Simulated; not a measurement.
# Al3Cu: a line through a two-coordinate scan, part 2 of 2

One line of a two-coordinate grid on Al₃Cu (Pm-3m, No. 221; 4 atoms in the cell): amplitude of mode 4 (113 cm⁻¹) is varied, at amplitude of mode 5 (113 cm⁻¹) = 0.000 Å.

DFT LDA, scalar-relativistic, plane waves, PAW. Earlier steps stand in the parts before.

### 6 Changed: ecutwfc 450 eV, occupations.method tetrahedron, width left out

input.yaml reads:

```yaml
crystal:
  lattice:
    - [3.8548798307, 0.0, 0.0]
    - [0.0, 3.8548798307, 0.0]
    - [0.0, 0.0, 3.8548798307]
  atoms:
    - { symbol: Al, position: [-0.0346780582, 0.5, 0.5] }
    - { symbol: Al, position: [0.4740832715, 0.0, 0.5] }
    - { symbol: Al, position: [0.4740832715, 0.5, 0.0] }
    - { symbol: Cu, position: [0.0367326626, 0.0, 0.0] }
basis:
  ecutwfc: "450 eV"
kpoints:
  mp_grid: { grid: [10, 10, 10] }
hamiltonian:
  xc: lda
  pseudopotentials: { kind: paw, paw: { folder: soft_1 } }
scf:
  occupations: { method: tetrahedron }
output:
  forces: true
  eigenvalues: true
  stress: true
```

Run with:

```bash
$ dft run input.yaml --threads 2 --pin off --max-ram 4096MiB --backend cpu --events-out ev --progress --plain --runs-dir out
```

What it wrote (excerpt; [...] marks lines left out):

```text
Warning: output.forces, output.stress, relax.cell or npt_langevin: where a Kohn–Sham band that disperses or a degenerate level is filled in part under the method tetrahedron, the forces or the stress that this run publishes need not agree with its energy (scf.occupations.method in the [...]
Warning: <dir> the record states the generating functional pbe (its physics header spells it `PBE`), which answers neither for hamiltonian.xc's functional nor for the lda family's — results may be inconsistent (PPs are generated against a specific XC)
[...]
Warning: RAYON_NUM_THREADS=2 ignored (pool sized by the plan → 2); use --threads N
[...]
Pseudopotentials: kind: paw
Pseudopotential: Al, paw, valence charge 3, recommended cutoff 420 eV (normal), <dir>
Pseudopotential: Cu, paw, valence charge 19, recommended cutoff 420 eV (normal), <dir>
Functional definition: SPW92
[...]
Crystal: 4 atoms, lattice volume = 57.284 Å³
Basis set: ecut = 450 eV, 1237 PW (Γ)
Bands: 18, of which v1, the nominal top of the filled ones, is band 14 counted from 1 (13 counted from 0)
Symmetry: 8 space group operations
[...]
SCF iter  12: F=-8094.417210 eV  HF=-8094.417210 eV  |F-HF|=3.92e-10  |Δ(HF+E_count)|=   1.25e-7  Δρ=1.13e-6  dr2=6.48e-10  ethr=1.14e-11  ⟨swp⟩=1.7  Hψ=8001  notcnv=0
[...]
SCF converged after 12 iterations
Stability not checked: this state was not tested for a lower state beside it, because cold or Methfessel-Paxton smearing, or corrected tetrahedra, fill the levels in a way that the test cannot read (fill_not_monotonic; see scf.lower_state_search)
Free energy (F): -8094.417210 eV
[...]
E sigma→0 (E₀):  -8094.417210 eV
Entropy (-TS):   -0.000052 eV (-0.013 meV/atom)
Fermi energy:    10.340233 eV
[...]
--- Forces (eV/Å), atoms counted from 1 ---
  atom   1  Al     0.17623862    -0.00000000     0.00000000
  atom   2  Al     0.13229179    -0.00000000     0.00000000
  atom   3  Al     0.13229179     0.00000000     0.00000000
  atom   4  Cu    -0.44081488     0.00000000     0.00000000
[...]
--- Stress (GPa, compression-positive) ---
        1.868727       0.000000       0.000000
        0.000000       0.886877       0.000000
        0.000000       0.000000       0.886877
  P = ⅓ Tr σ = 1.2142 GPa (12.142 kbar)
--- Band table (eV; the first three rows and the last of 126) ---
  k-point 0: bands = ["-102.4210", "-60.2310", "-60.2310", "-60.2285", "-1.1534", "5.7247", "5.7453", "6.4445", "6.4445", "6.4909", "7.8720", "7.8720", "7.8795", "9.6988", "10.7795", "10.8812", "16.9349", "16.9349"]
[...]
```

Wall time 22 s (2 threads of Arm Neoverse N1, shared host); peak memory 0.41 GiB.

| run | ending | energy change | pressure (GPa) | gap (eV) | force (eV/Å) | cycles | time |
| --- | --- | --- | --- | --- | --- | --- | --- |
| step 5 | converged | 0 | 1.2 | 0.00 | 0.48 | 11 | 23 s |
| variant | converged | +0.5 meV/atom (σ→0) | 1.2 | 0.00 | 0.44 | 12 | 22 s |

Changing the cutoff and smearing moves the energy by +0.5 meV/atom (σ→0 values), and the largest force goes from 0.48 to 0.44 eV/Å. More than one kind of setting changed, and this run alone doesn't tell their shares apart.

### 7 Grid point (−0.094 Å, 0.000 Å)

input.yaml reads:

```yaml
crystal:
  lattice:
    - [3.8548798307, 0.0, 0.0]
    - [0.0, 3.8548798307, 0.0]
    - [0.0, 0.0, 3.8548798307]
  atoms:
    - { symbol: Al, position: [-0.0231187055, 0.5, 0.5] }
    - { symbol: Al, position: [0.482722181, 0.0, 0.5] }
    - { symbol: Al, position: [0.482722181, 0.5, 0.0] }
    - { symbol: Cu, position: [0.0244884417, 0.0, 0.0] }
basis:
  ecutwfc: 520.0
kpoints:
  mp_grid: { grid: [10, 10, 10] }
hamiltonian:
  xc: lda
  pseudopotentials: { kind: paw, paw: { folder: soft_1 } }
scf:
  occupations: { method: gaussian, width: 0.15 }
output:
  forces: true
  stress: true
  eigenvalues: true
```

Run with:

```bash
$ dft run input.yaml --threads 2 --pin off --max-ram 4096MiB --backend cpu --events-out ev --progress --plain --runs-dir out
```

What it wrote (excerpt; [...] marks lines left out):

```text
Warning: <dir> the record states the generating functional pbe (its physics header spells it `PBE`), which answers neither for hamiltonian.xc's functional nor for the lda family's — results may be inconsistent (PPs are generated against a specific XC)
[...]
Warning: RAYON_NUM_THREADS=2 ignored (pool sized by the plan → 2); use --threads N
[...]
[... 4 set-up lines as earlier in the session ...]
[...]
Crystal: 4 atoms, lattice volume = 57.284 Å³
Basis set: ecut = 520 eV, 1551 PW (Γ)
Bands: 18, of which v1, the nominal top of the filled ones, is band 14 counted from 1 (13 counted from 0)
[... 2 set-up lines as earlier in the session ...]
k-points: 126 of 1000 (time reversal used)
[...]
SCF iter   1: F=—  HF=-8099.693305 eV  |F-HF|=—  |Δ(HF+E_count)|=         —  Δρ=4.17e-1  dr2=7.63e1  ethr=3.10e-3  ⟨swp⟩=5.9  Hψ=11748  notcnv=0
[...]
SCF iter  11: F=-8094.458879 eV  HF=-8094.458879 eV  |F-HF|=6.03e-10  |Δ(HF+E_count)|=   1.67e-8  Δρ=8.75e-7  dr2=4.76e-10  ethr=3.57e-10  ⟨swp⟩=5.0  Hψ=8058  notcnv=0
[...]
SCF converged after 11 iterations
Free energy (F): -8094.458879 eV
[...]
E sigma→0 (E₀):  -8094.452978 eV
Entropy (-TS):   -0.011802 eV (-2.950 meV/atom)
Fermi energy:    10.327182 eV
[...]
--- Forces (eV/Å), atoms counted from 1 ---
  atom   1  Al     0.11816094    -0.00000000     0.00000000
  atom   2  Al     0.09158843     0.00000000     0.00000000
  atom   3  Al     0.09158843    -0.00000000     0.00000000
  atom   4  Cu    -0.30133856     0.00000000     0.00000000
[...]
--- Stress (GPa, compression-positive) ---
        0.816035       0.000000       0.000000
        0.000000       0.418505       0.000000
        0.000000       0.000000       0.418505
  P = ⅓ Tr σ = 0.5510 GPa (5.510 kbar)
--- Band table (eV; the first three rows and the last of 126) ---
  k-point 0: bands = ["-102.3684", "-60.1784", "-60.1784", "-60.1772", "-1.1500", "5.7833", "5.7928", "6.5193", "6.5193", "6.5413", "7.8599", "7.8599", "7.8619", "9.6815", "10.8408", "10.8874", "16.9219", "16.9219"]
[...]
```

Wall time 19 s (2 threads of Arm Neoverse N1, shared host); peak memory 0.45 GiB.

On the map this point reads 25 meV.

### 8 The run at (−0.047 Å, 0.000 Å)

input.yaml reads:

```yaml
crystal:
  lattice:
    - [3.8548798307, 0.0, 0.0]
    - [0.0, 3.8548798307, 0.0]
    - [0.0, 0.0, 3.8548798307]
  atoms:
    - { symbol: Al, position: [-0.0115593527, 0.5, 0.5] }
    - { symbol: Al, position: [0.4913610905, 0.0, 0.5] }
    - { symbol: Al, position: [0.4913610905, 0.5, 0.0] }
    - { symbol: Cu, position: [0.0122442209, 0.0, 0.0] }
basis:
  ecutwfc: 520.0
kpoints:
  mp_grid: { grid: [10, 10, 10] }
hamiltonian:
  xc: lda
  pseudopotentials: { kind: paw, paw: { folder: soft_1 } }
scf:
  occupations: { method: gaussian, width: 0.15 }
output:
  forces: true
  stress: true
  eigenvalues: true
```

Run with:

```bash
$ dft run input.yaml --threads 2 --pin off --max-ram 4096MiB --backend cpu --events-out ev --progress --plain --runs-dir out
```

What it wrote (excerpt; [...] marks lines left out):

```text
Warning: <dir> the record states the generating functional pbe (its physics header spells it `PBE`), which answers neither for hamiltonian.xc's functional nor for the lda family's — results may be inconsistent (PPs are generated against a specific XC)
[...]
Warning: RAYON_NUM_THREADS=2 ignored (pool sized by the plan → 2); use --threads N
[...]
[... 4 set-up lines as earlier in the session ...]
[...]
Crystal: 4 atoms, lattice volume = 57.284 Å³
Basis set: ecut = 520 eV, 1551 PW (Γ)
Bands: 18, of which v1, the nominal top of the filled ones, is band 14 counted from 1 (13 counted from 0)
[... 2 set-up lines as earlier in the session ...]
k-points: 126 of 1000 (time reversal used)
[...]
SCF iter   1: F=—  HF=-8099.725560 eV  |F-HF|=—  |Δ(HF+E_count)|=         —  Δρ=4.19e-1  dr2=7.72e1  ethr=3.10e-3  ⟨swp⟩=5.9  Hψ=11700  notcnv=0
[...]
SCF iter  10: F=-8094.477644 eV  HF=-8094.477644 eV  |F-HF|=6.59e-8  |Δ(HF+E_count)|=   7.12e-7  Δρ=1.27e-5  dr2=6.81e-8  ethr=3.57e-10  ⟨swp⟩=4.3  Hψ=10617  notcnv=0
[...]
SCF converged after 10 iterations
Free energy (F): -8094.477644 eV
[...]
E sigma→0 (E₀):  -8094.471961 eV
Entropy (-TS):   -0.011364 eV (-2.841 meV/atom)
Fermi energy:    10.335067 eV
[...]
--- Forces (eV/Å), atoms counted from 1 ---
  atom   1  Al     0.05735513    -0.00000000     0.00000000
  atom   2  Al     0.04320760     0.00000000     0.00000000
  atom   3  Al     0.04320760    -0.00000000     0.00000000
  atom   4  Cu    -0.14380102     0.00000000     0.00000000
[...]
--- Stress (GPa, compression-positive) ---
        0.217724       0.000000       0.000000
        0.000000       0.116288       0.000000
        0.000000       0.000000       0.116288
  P = ⅓ Tr σ = 0.1501 GPa (1.501 kbar)
--- Band table (eV; the first three rows and the last of 126) ---
  k-point 0: bands = ["-102.3433", "-60.1530", "-60.1530", "-60.1527", "-1.1470", "5.8143", "5.8166", "6.5604", "6.5604", "6.5661", "7.8525", "7.8525", "7.8529", "9.6717", "10.8778", "10.8896", "16.9130", "16.9130"]
[...]
```

Wall time 23 s (2 threads of Arm Neoverse N1, shared host); peak memory 0.46 GiB.

On the map this point reads 6 meV.

### 9 What came out

This closing draws on all 2 parts.

```
amplitude of mode 4 (113 cm⁻¹), largest displacement (Å)  step  energy (meV)  slope (meV per Å)  pressure (GPa)  largest force on an atom (eV/Å)
                                                  −0.236     3           178              −1727            3.41                             0.96
                                                  −0.189     4           108              −1260            2.17                             0.70
                                                  −0.142     5            58               −870            1.22                             0.48
                                                  −0.094     7            25               −542            0.55                             0.30
                                                  −0.047     8             6               −259            0.15                             0.14
                                                   0.000     –             0                  0            0.02                             0.00
                                                   0.047     –             6                259            0.15                             0.14
                                                   0.094     –            25                542            0.55                             0.30
                                                   0.142     –            58                870            1.22                             0.48
                                                   0.189     –           108               1260            2.17                             0.70
                                                   0.236     –           178               1727            3.41                             0.96
```

Energies count from the relaxed high-symmetry cell. Rows without a step come from runs not printed here or follow by symmetry. Slopes come from the forces (and the stress, where the cell changes), not from differences of energies.

| run | outcome |
| --- | --- |
| step 6, run with ecutwfc 450 eV, occupations.method tetrahedron, width left out (against step 5) | +0.5 meV/atom; the largest force goes from 0.48 to 0.44 eV/Å |

Of the points computed the energy is lowest at 0.000 Å, 0 meV from the zero. A fit to energies and slopes at the lowest point and its two neighbours puts the minimum at 0.0000 Å, with a curvature of about 5400 meV per Å². The highest point computed, at −0.236 Å, lies 178 meV above the lowest. This is one cut through a surface in two coordinates; it holds the lowest point sampled, which need not be a minimum. With the other coordinates free, the energies away from the reference would be the same or lower.
